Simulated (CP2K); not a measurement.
# A workflow on C7H16 (3-ethylpentane)

We compute a structure relaxation (PM6), then vibrational wavenumbers of C7H16 (3-ethylpentane). 

The calculation is run with CP2K 2026.2.

2 further runs of the same task are left out: 1 that didn't finish, 1 set aside as unsound or not needed.

**What was measured.**

From CRC Handbook of Chemistry and Physics, for the gas at 298.15 K: heat of formation -45.3 kcal/mol.

The results are compared with them further down.

## Step 1: Starting point

The species is C7H16 (23 atoms), meant as a singlet with charge 0. As SMILES, `CCC(CC)CC`. The coordinates come from a PBE0-D4/def2-TZVP relaxation. This is one conformer, not always the lowest. The run starts from this shape.

Some bond lengths: C1–C2 1.520 Å, C2–C3 1.529 Å, C3–C4 1.529 Å, C4–C5 1.520 Å, C3–C6 1.529 Å, C6–C7 1.520 Å, C1–H8 1.092 Å, C1–H9 1.093 Å, C1–H10 1.094 Å, C2–H11 1.094 Å, C2–H12 1.097 Å, C3–H13 1.101 Å, C4–H14 1.094 Å, C4–H15 1.098 Å, C5–H16 1.094 Å, C5–H17 1.093 Å. Some angles: C1–C2–C3 114.4°, C2–C3–C4 111.1°, C2–C3–C6 111.1°, C4–C3–C6 111.1°, C3–C4–C5 114.4°, C3–C6–C7 114.4°, C1–C2–H11 108.5°, C1–C2–H12 109.9°, C3–C2–H11 109.4°, C3–C2–H12 108.4°.

## Step 2: A structure relaxation at PM6 (run 1)

molecule.xyz

```xyz
23

C      1.255600    -1.595500    -1.572200
C      1.315400    -0.649900    -0.383900
C     -0.017600     0.013500    -0.036600
C     -0.979300    -0.986800     0.605300
C     -2.433100    -0.543800     0.612800
C      0.191600     1.231400     0.863800
C      0.788000     2.438400     0.158600
H      2.233600    -2.038300    -1.774400
H      0.554300    -2.417600    -1.410500
H      0.938800    -1.065800    -2.475300
H      2.061900     0.122600    -0.592200
H      1.677400    -1.186400     0.502400
H     -0.473600     0.363700    -0.975200
H     -0.910800    -1.944400     0.080300
H     -0.643100    -1.182000     1.631700
H     -2.797500    -0.388000    -0.406700
H     -2.576900     0.391100     1.159600
H     -3.072700    -1.295500     1.081300
H     -0.765500     1.525100     1.305400
H      0.832300     0.935700     1.704400
H      0.914200     3.276500     0.848100
H      1.768600     2.222000    -0.271900
H      0.138300     2.773900    -0.654900
```

run.inp

```
&GLOBAL
   PROJECT run
   RUN_TYPE GEO_OPT
   PRINT_LEVEL LOW
&END GLOBAL

&FORCE_EVAL
   METHOD QS
   &DFT
      CHARGE 0
      MULTIPLICITY 1
      &QS
         METHOD PM6
         EPS_DEFAULT 1.0E-10
         &SE
            &COULOMB
               CUTOFF [angstrom] 50
               RC_RANGE [angstrom] 0
            &END COULOMB
            &EXCHANGE
               CUTOFF [angstrom] 50
               RC_RANGE [angstrom] 0
            &END EXCHANGE
         &END SE
      &END QS
      &POISSON
         PERIODIC NONE
         POISSON_SOLVER ANALYTIC
      &END POISSON
      &SCF
         SCF_GUESS ATOMIC
         EPS_SCF 1.0E-07
         MAX_SCF 80
         ADDED_MOS 4
         &DIAGONALIZATION
            ALGORITHM STANDARD
         &END DIAGONALIZATION
         &MIXING
            METHOD DIRECT_P_MIXING
            ALPHA 0.4
         &END MIXING
      &END SCF
      &PRINT
         &MOMENTS
            PERIODIC F
            REFERENCE COM
            MAX_MOMENT 1
         &END MOMENTS
         &MULLIKEN OFF
         &END MULLIKEN
         &HIRSHFELD OFF
         &END HIRSHFELD
      &END PRINT
   &END DFT
   &SUBSYS
      &CELL
         ABC [angstrom] 15.3 15.7 14.2
         PERIODIC NONE
      &END CELL
      &TOPOLOGY
         COORD_FILE_NAME molecule.xyz
         COORD_FILE_FORMAT XYZ
         &CENTER_COORDINATES
         &END CENTER_COORDINATES
      &END TOPOLOGY
   &END SUBSYS
&END FORCE_EVAL

&MOTION
   &GEO_OPT
      OPTIMIZER LBFGS
      MAX_ITER 100
      MAX_FORCE 1.0E-04
      RMS_FORCE 6.7E-05
   &END GEO_OPT
   &PRINT
      &TRAJECTORY
         &EACH
            GEO_OPT 1
         &END EACH
      &END TRAJECTORY
      &FORCES ON
         &EACH
            GEO_OPT 1
         &END EACH
      &END FORCES
      &RESTART OFF
      &END RESTART
      &RESTART_HISTORY OFF
      &END RESTART_HISTORY
   &END PRINT
&END MOTION
```

Run with:

```
$ OMP_NUM_THREADS=1 cp2k.psmp -i run.inp -o run.out
```

The log of the run:

```text
CP2K| version string:                                       CP2K version 2026.2
[...]
 GLOBAL| Method name                                                        CP2K
[...]
 GLOBAL| Run type                                                        GEO_OPT
[...]
                             - Atoms:                                         23
[...]
                             - Spherical basis functions:                     44
[...]
 Number of electrons:                                                         44
[...]
     1 P_Mix/Diag. 0.40E+00    0.0     0.79652540       -25.7432534650 -2.57E+01
[...]
  *** SCF run converged in    17 steps ***
[...]
 ENERGY| Total FORCE_EVAL ( QS ) energy [hartree]            -39.544750315367892
[...]
 OPT| Step number                                                              1
[...]
 OPT| Total energy [hartree]                                      -39.5462552752
[...]
 OPT| Step number                                                             17
[...]
 OPT| Total energy [hartree]                                      -39.5468102979
[...]
 OPT| Step number                                                             18
[...]
 OPT| Total energy [hartree]                                      -39.5468109143
[...]
 ***                    GEOMETRY OPTIMIZATION COMPLETED                      ***
[...]
     9 DIIS/Diag.  0.74E-07    0.0     0.00000002       -39.5468109143 -8.53E-14
  *** SCF run converged in     9 steps ***
  Core-core repulsion energy [eV]:                           4657.00309622657733
  Core Hamiltonian energy [eV]:                             -1695.89301691456467
  Two-electron integral energy [eV]:                        -8074.46706280865510
  Electronic energy [eV]:                                   -5733.12654831889267
  Total energy [eV]:                                        -1076.12345209231489
  Atomic reference energy [eV]:                              1074.38552838552710
  Heat of formation [kcal/mol]:                               -40.07747594390439
[...]
 SE_DIPOLE| Moment [Debye]          0.02419813      -0.01864436       0.04968218
 SE_DIPOLE| Derivative [a.u.]       0.00000000       0.00000000       0.00000000
 ENERGY| Total FORCE_EVAL ( QS ) energy [hartree]            -39.546810914323800
[...]
```

Run time: 2.4 s. Hardware: 1 thread of Intel Xeon Platinum 8259CL at 2.50GHz (Skylake/Cascade Lake), shared host; peak memory 0.18 GiB.

Steps, from the record of the run:

```
step  energy from the first frame kept (eV)  largest force (eV/Å)
   1                                 0.0000                0.4293
   2                                -0.0092                0.1164
   3                                -0.0105                0.0618
   4                                -0.0119                0.0563
   5                                -0.0129                0.0688
   6                                -0.0131                0.1025
   7                                -0.0137                0.0233
   8                                -0.0138                0.0176
   9                                -0.0140                0.0289
  10                                -0.0142                0.0303
  11                                -0.0145                0.0375
  12                                -0.0146                0.0194
  13                                -0.0148                0.0187
  14                                -0.0150                0.0249
  15                                -0.0150                0.0377
  16                                -0.0151                0.0078
  17                                -0.0151                0.0055
  18                                -0.0151                0.0054
  19                                -0.0151                0.0054
```

After the run. Some bond lengths: C1–C2 1.527 Å, C2–C3 1.544 Å, C3–C4 1.544 Å, C4–C5 1.527 Å, C3–C6 1.544 Å, C6–C7 1.527 Å, C1–H8 1.095 Å, C1–H9 1.097 Å, C1–H10 1.096 Å, C2–H11 1.109 Å, C2–H12 1.106 Å, C3–H13 1.117 Å, C4–H14 1.109 Å, C4–H15 1.106 Å, C5–H16 1.096 Å, C5–H17 1.097 Å. Some angles: C1–C2–C3 112.6°, C2–C3–C4 110.5°, C2–C3–C6 110.5°, C4–C3–C6 110.5°, C3–C4–C5 112.6°, C3–C6–C7 112.6°, C1–C2–H11 109.2°, C1–C2–H12 109.9°, C3–C2–H11 109.3°, C3–C2–H12 110.0°.

## Step 3: Vibrational wavenumbers at PM6 (run 2)

molecule.xyz

```xyz
23

C      9.319394     5.831532     5.912196
C      9.404157     6.776883     7.108371
C      8.048116     7.436962     7.441006
C      7.094336     6.413358     8.094995
C      5.640303     6.879777     8.091242
C      8.252601     8.654937     8.368324
C      8.852780     9.854463     7.638528
H     10.291518     5.373456     5.700120
H      8.603876     5.019689     6.089385
H      8.997578     6.357016     5.005851
H     10.153468     7.566357     6.897692
H      9.786802     6.232980     7.992698
H      7.585306     7.792220     6.488445
H      7.169462     5.447226     7.556422
H      7.419923     6.201661     9.131070
H      5.272222     7.041993     7.071758
H      5.517929     7.823711     8.635729
H      4.985989     6.139451     8.564128
H      7.278332     8.946139     8.810068
H      8.894696     8.374413     9.224658
H      8.992074    10.702079     8.318229
H      9.831191     9.614983     7.205161
H      8.207498    10.191265     6.819173
```

job.inp

```
&GLOBAL
    PROJECT_NAME job
    RUN_TYPE VIBRATIONAL_ANALYSIS
    PRINT_LEVEL LOW
&END GLOBAL

&FORCE_EVAL
    METHOD Quickstep
    &DFT
        CHARGE 0
        MULTIPLICITY 1
        ! Quickstep
        &QS
            METHOD PM6
            EPS_DEFAULT 1.0E-10
            &SE
                &COULOMB
                    CUTOFF [angstrom] 50
                    RC_RANGE [angstrom] 0
                &END COULOMB
                &EXCHANGE
                    CUTOFF [angstrom] 50
                    RC_RANGE [angstrom] 0
                &END EXCHANGE
            &END SE
        &END QS
        &POISSON
            PERIODIC NONE
            POISSON_SOLVER ANALYTIC
        &END POISSON
        ! SCF settings
        &SCF
            SCF_GUESS ATOMIC
            EPS_SCF 1.0E-08
            MAX_SCF 80
            ADDED_MOS 4
            &DIAGONALIZATION
                ALGORITHM STANDARD
            &END DIAGONALIZATION
            &MIXING
                METHOD DIRECT_P_MIXING
                ALPHA 0.4
            &END MIXING
        &END SCF
        &PRINT
            &MOMENTS
                PERIODIC F
                REFERENCE COM
                MAX_MOMENT 1
            &END MOMENTS
            &MULLIKEN OFF
            &END MULLIKEN
            &HIRSHFELD OFF
            &END HIRSHFELD
        &END PRINT
    &END DFT
    ! atoms, cell and kinds
    &SUBSYS
        &CELL
            ABC [angstrom] 15.3 15.7 14.2
            PERIODIC NONE
        &END CELL
        &TOPOLOGY
            COORD_FILE_NAME molecule.xyz
            COORD_FILE_FORMAT XYZ
            &CENTER_COORDINATES
            &END CENTER_COORDINATES
        &END TOPOLOGY
    &END SUBSYS
&END FORCE_EVAL

&VIBRATIONAL_ANALYSIS
    DX 0.01
    INTENSITIES T
    NPROC_REP 1
    &PRINT
        &PROGRAM_RUN_INFO ON
        &END PROGRAM_RUN_INFO
    &END PRINT
&END VIBRATIONAL_ANALYSIS
```

Run with:

```
$ OMP_NUM_THREADS=1 cp2k.psmp -i job.inp -o job.out
```

The log of the run:

```text
CP2K| version string:                                       CP2K version 2026.2
[...]
 GLOBAL| Method name                                                        CP2K
[...]
 GLOBAL| Run type                                           VIBRATIONAL_ANALYSIS
[...]
                             - Atoms:                                         23
[...]
                             - Spherical basis functions:                     44
[...]
  Dipole moment [Debye]
    X=    0.02374550 Y=   -0.01787945 Z
[... cut ...]
[...]
 VIB|Frequency (cm^-1)  6.9893829766E+01    7.0087293534E+01    7.1513054164E+01
 VIB|IR int (KM/Mole)   1.0025014049E-02    1.0050742727E-02    2.8902797468E-02
[...]
 VIB|Frequency (cm^-1)  2.7399539813E+03    2.7399822715E+03    2.7435187361E+03
 VIB|IR int (KM/Mole)   1.6558292568E+01    1.6574843470E+01    4.2133342515E+01
[...]
 VIB|Frequency (cm^-1)  2.7870110687E+03    2.7870167366E+03    2.7880911286E+03
 VIB|IR int (KM/Mole)   1.9450764875E+01    1.9453550260E+01    1.3981028132E+01
[...]
```

Wall time 14 s (1 thread of Intel Xeon Platinum 8259CL at 2.50GHz (Skylake/Cascade Lake), shared host); peak memory 0.19 GiB.

## Step 4: Outcome

```
                               quantity           value
    run 1, PM6: total energy at the end    -39.54681 Eh
              run 1, PM6: dipole moment          0.06 D
          run 1, PM6: heat of formation  -40.1 kcal/mol
 run 2, PM6: lowest harmonic wavenumber         70 cm⁻¹
run 2, PM6: highest harmonic wavenumber       2788 cm⁻¹
          run 2, PM6: zero-point energy    520.5 kJ/mol
```

In words: The optimisation (run 1, PM6) took 18 steps. The measured heat of formation at 298 K is -45.3 kcal/mol (CRC Handbook of Chemistry and Physics); the method is off by +5.2 kcal/mol. All 63 modes (run 2, PM6) are real, so the shape is a minimum at this level.
